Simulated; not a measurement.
# Ca(110) (Cmcm bulk, slab 12 Å thick): what a tunnelling microscope would see

Aim: relax Ca(110) (Cmcm bulk, slab 12 Å thick), then simulate its STM images at several biases.

Method: DFT PBE, scalar-relativistic, plane waves, PAW.

## 1. Starting point

The structure is monoclinic, space group P2_1/m (No. 11). Conventional cell: a = 3.926 Å, b = 6.509 Å, c = 29.517 Å, α = 90.00°, β = 90.00°, γ = 90.00°. Ca (site symmetry m) has 6 Ca at 3.93 to 3.98 Å as nearest neighbours. Around Ca (site symmetry m) lie 10 Ca at 3.93 to 3.98 Å. Ca (site symmetry m) has 12 Ca at 3.93 to 3.98 Å as nearest neighbours.

Structure file:

```
Ca
1.0
     3.92623    0.00000    0.00000
     0.00000    6.50911    0.00000
     0.00000    0.00000   29.51725
Ca
8
Direct
  0.74177 0.25000 0.28797
  0.74573 0.75000 0.36550
  0.23760 0.25000 0.40348
  0.24157 0.75000 0.48101
  0.73344 0.25000 0.51899
  0.73740 0.75000 0.59652
  0.22927 0.25000 0.63450
  0.23324 0.75000 0.71203
```

Slab cut from the bulk at the bulk's listed lattice constants, lower half held.

## 2. Relaxing the atoms

File input.yaml:

```yaml
crystal:
  lattice:
    - [3.92623008, 0.0, 0.0]
    - [0.0, 6.50911174, 0.0]
    - [0.0, 0.0, 29.517253192]
  atoms:
    - { symbol: Ca, position: [0.7417694, 0.25, 0.2879671745] }
    - { symbol: Ca, position: [0.74573324, 0.75, 0.3654959339] }
    - { symbol: Ca, position: [0.23760361, 0.25, 0.4034794717] }
    - { symbol: Ca, position: [0.24156745, 0.75, 0.4810082311] }
    - { symbol: Ca, position: [0.73343783, 0.25, 0.5189917689] }
    - { symbol: Ca, position: [0.73740166, 0.75, 0.5965205283] }
    - { symbol: Ca, position: [0.22927204, 0.25, 0.6345040661] }
    - { symbol: Ca, position: [0.23323587, 0.75, 0.7120328255] }
basis:
  ecutwfc: 420
  fft_grid_basis: typed
kpoints:
  mp_grid: { grid: [7, 4, 1] }
hamiltonian:
  xc: pbe
scf:
  occupations: { method: gaussian, width: 0.1 }
output:
  forces: true
  eigenvalues: true
efield:
  axis: 3
  dipole_correction: true
  ramp_width: 0.04
relax:
  adjacent_minimum: "off"
  f_tol: 0.04
  max_steps: 40
  constraints: [{ sites: [0, 1, 2, 3] }]
```

Command:

```console
$ dft run input.yaml --threads 1 --pin off --max-ram 2211MiB --backend cpu --events-out ev --progress --plain --runs-dir out
```

Output (excerpt; [...] marks lines left out):

```text
Warning: RAYON_NUM_THREADS=1 ignored (pool sized by the plan → 1); use --threads N
[...]
Pseudopotentials: kind: paw
Pseudopotential: Ca, paw, valence charge 10, recommended cutoff 420 eV (normal), Ca.paw
Functional definition: PBE
[...]
Crystal: 8 atoms, lattice volume = 754.351 Å³
Basis set: ecut = 420 eV, 14759 PW (Γ), exchange–correlation on 54×90×400 points (8 copies of the dense FFT grid, shifted against one another)
Bands: 48, of which v1, the nominal top of the filled ones, is band 40 counted from 1 (39 counted from 0)
Symmetry: 2 space group operations
k-points: 12 of 28 (time reversal used)
[...]
SCF iter   1: F=—  HF=-14533.058622 eV  |F-HF|=—  |Δ(HF+E_count)|=         —  Δρ=3.07e-3  dr2=3.76e0  ethr=1.77e-3  p=-0.000 e·Å  D=-1.57e-11 V/Å  ΔV_dip=0.00 eV  dr2_dipole=1.45e-7  V_vac-E_F(+/−)=2.25/2.25 eV  ⟨swp⟩=15.5  Hψ=3326  notcnv=0
[...]
relax step   1: F+E_penalty+E_count = -14532.94101077 eV  Δ(F+E_penalty+E_count) = +0.000e0 eV  max|allowed force component| = 2.476e-1 eV/Å  Δτ_max = 0.0000 Å  (6 SCF iters, dr2 threshold 4.00e-5 eV, accepted)
[...]
relax step   3: F+E_penalty+E_count = -14532.97206907 eV  Δ(F+E_penalty+E_count) = -9.441e-3 eV  max|allowed force component| = 5.797e-2 eV/Å  Δτ_max = 0.1000 Å  (12 SCF iters, accepted)
[...]
relax step   4: F+E_penalty+E_count = -14532.97337680 eV  Δ(F+E_penalty+E_count) = -1.308e-3 eV  max|allowed force component| = 6.031e-3 eV/Å  Δτ_max = 0.0561 Å  (8 SCF iters, accepted)
[...]
E sigma→0 (E₀):  -14532.951611 eV
Entropy (-TS):   -0.043533 eV (-5.442 meV/atom)
Fermi energy:    0.864834 eV
Dipole field:    D = 0.000250 V/Å  (p = 0.001041 e·Å, saw-weighted, corrected)
Work function:   Φ+ = 2.6284 eV   Φ− = 2.6357 eV
Levels:          The Fermi level and band energies are counted from a zero that moves with the ramp; work functions are not
[...]
--- Forces (eV/Å), atoms counted from 1 ---
  atom   1  Ca    -0.00807198     0.00000000     0.24563812
  atom   2  Ca    -0.01827799     0.00000000    -0.03367661
  atom   3  Ca     0.02276225     0.00000000    -0.10049785
  atom   4  Ca     0.00431802     0.00000000    -0.11195450
  atom   5  Ca    -0.00096431     0.00000000    -0.00070411
  atom   6  Ca     0.00114866     0.00000000    -0.00542115
  atom   7  Ca    -0.00082370     0.00000000     0.00060796
  atom   8  Ca    -0.00009063     0.00000000     0.00603080
[...]
--- Band table (eV; the first three rows and the last of 12) ---
[...]
--- Relaxed structure (4 steps of the walk, 4 accepted, 0 SCFs on fresh bases) ---
  F+E_penalty+E_count = -14532.97337680 eV   max|allowed force component| = 6.031e-3 eV/Å
  atoms:
    - { symbol: Ca, position: [0.7417694000000001, 0.25, 0.2879671745] }
    - { symbol: Ca, position: [0.74573324, 0.7499999999999999, 0.3654959339] }
    - { symbol: Ca, position: [0.23760361, 0.25, 0.4034794717] }
    - { symbol: Ca, position: [0.24156745, 0.7499999999999999, 0.4810082311] }
    - { symbol: Ca, position: [0.7404977868106376, 0.25, 0.5180380176073129] }
    - { symbol: Ca, position: [0.7410339005031354, 0.7499999999999999, 0.5936238053454727] }
    - { symbol: Ca, position: [0.24101343634058828, 0.25, 0.6319592071953736] }
    - { symbol: Ca, position: [0.2411664640235691, 0.7499999999999999, 0.7022514328002251] }
```

Run time: 3 min. Hardware: 1 thread of Arm Neoverse V1, shared host; peak memory 0.71 GiB.

The steps of the relaxation:

| step | E - E(step 1) (eV/cell) | largest force component (eV/Å) |
| --- | --- | --- |
| 1 | 0.0000 | 0.2476 |
| 2 | -0.0216 | 0.1576 |
| 3 | -0.0311 | 0.0580 |
| 4 | -0.0324 | 0.0060 |

Step 1 is the start.

The cell repeats along c, and a dipole correction in the vacuum removes the field between the copies.

Atoms 1, 2, 3, 4, counted from 1, stay fixed.

Read from this run: work function 2.63 eV.

(Part 1 of 2 ends here.)
